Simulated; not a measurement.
# Ce2HfO6: what a guessed cell relaxes into

Where does this trial cell of Ce2HfO6 go when cell and atoms are let free?

Computed with an electronic-structure code (DFT PBE, scalar-relativistic, plane waves, PAW, unless a step's input says otherwise).

## Step 1: The starting structure

Symmetry: P-3m1, No. 164, trigonal system. The conventional cell has a = 3.995 Å, b = 3.995 Å, c = 9.787 Å, α = 90.00°, β = 90.00°, γ = 120.00°. Around Ce (site symmetry 3m) lie 8 O at 2.45 Å. Hf (site symmetry -3m) has 8 O at 2.45 Å as nearest neighbours. Around O (site symmetry 3m) lie 4 Ce at 2.45 Å. O (site symmetry 3m) has 3 Ce at 2.45 Å and 1 Hf at 2.45 Å as nearest neighbours. O (site symmetry 3m) has 3 Hf at 2.45 Å and 1 Ce at 2.45 Å as nearest neighbours.

As a file:

```
Ce Hf O
1.0
     3.99535    0.00000    0.00000
    -1.99767    3.46007    0.00000
     0.00000    0.00000    9.78656
Ce Hf O
2 1 6
Direct
  0.33333 0.66667 0.66667
  0.66667 0.33333 0.33333
  0.00000 0.00000 0.00000
  0.66667 0.33333 0.58333
  0.00000 0.00000 0.25000
  0.33333 0.66667 0.91667
  0.33333 0.66667 0.41667
  0.66667 0.33333 0.08333
  0.00000 0.00000 0.75000
```

The start is an ordering of an alloy on its end members' structure types: elements ordered on the sites of the CeO2 type, Hf/Ce on Ce (P-3m1, No. 164).

## Step 2: Probe: one point on a coarse mesh

input.yaml reads:

```yaml
crystal:
  lattice:
    - [3.99534543, 0.0, 0.0]
    - [-1.99767271, 3.46007064, 0.0]
    - [0.0, 0.0, 9.78655764]
  atoms:
    - { symbol: Ce, position: [0.33333333, 0.66666667, 0.66666667] }
    - { symbol: Ce, position: [0.66666667, 0.33333333, 0.33333333] }
    - { symbol: Hf, position: [0.0, 0.0, 0.0] }
    - { symbol: O, position: [0.66666667, 0.33333333, 0.58333333] }
    - { symbol: O, position: [0.0, 0.0, 0.25] }
    - { symbol: O, position: [0.33333333, 0.66666667, 0.91666667] }
    - { symbol: O, position: [0.33333333, 0.66666667, 0.41666667] }
    - { symbol: O, position: [0.66666667, 0.33333333, 0.08333333] }
    - { symbol: O, position: [0.0, 0.0, 0.75] }
basis:
  ecutwfc: 420
kpoints:
  mp_grid: { grid: [6, 6, 2] }
hamiltonian:
  xc: pbe
scf:
  occupations: { method: gaussian, width: 0.1 }
  lower_state_search: "off"
output:
  forces: true
  stress: true
  eigenvalues: true
```

Run with:

```
$ dft run input.yaml --threads 1 --pin off --max-ram 2560MiB --backend cpu --events-out ev --progress --plain --runs-dir out
```

Standard output, cut to the lines that bear on the results:

```text
[...]
SCF converged after 12 iterations
Free energy (F): -32290.696990 eV
[...]
E sigma→0 (E₀):  -32290.696990 eV
Fermi energy:    10.249137 eV
[...]
--- Forces (eV/Å), atoms counted from 1 ---
  atom   1  Ce     0.00000000     0.00000000     0.04753898
  atom   2  Ce    -0.00000000    -0.00000000    -0.04753898
  atom   3  Hf     0.00000000     0.00000000     0.00000000
  atom   4  O      0.00000000    -0.00000000    -0.01175834
  atom   5  O      0.00000000    -0.00000000    -1.03936408
  atom   6  O      0.00000000     0.00000000     1.12484061
  atom   7  O     -0.00000000     0.00000000     0.01175834
  atom   8  O      0.00000000    -0.00000000    -1.12484061
[...]
--- Stress (GPa, compression-positive) ---
      -22.240888       0.000000      -0.000000
        0.000000     -22.240888       0.000000
        0.000000       0.000000     -22.446229
  P = ⅓ Tr σ = -22.3093 GPa (-223.093 kbar)
--- Band table (eV; the first three rows and the last of 14) ---
[...]
```

Run time: 4.6 s. Hardware: 1 thread of Intel Xeon 6975P-C (Granite Rapids), shared host; peak memory 0.49 GiB.

Read-out: pressure -22.3 GPa, largest force 1.12 eV/Å, gap on this mesh 1.66 eV. A guess like this is first relaxed loosely on the coarse mesh.

(Part 1 of 3 ends here.)
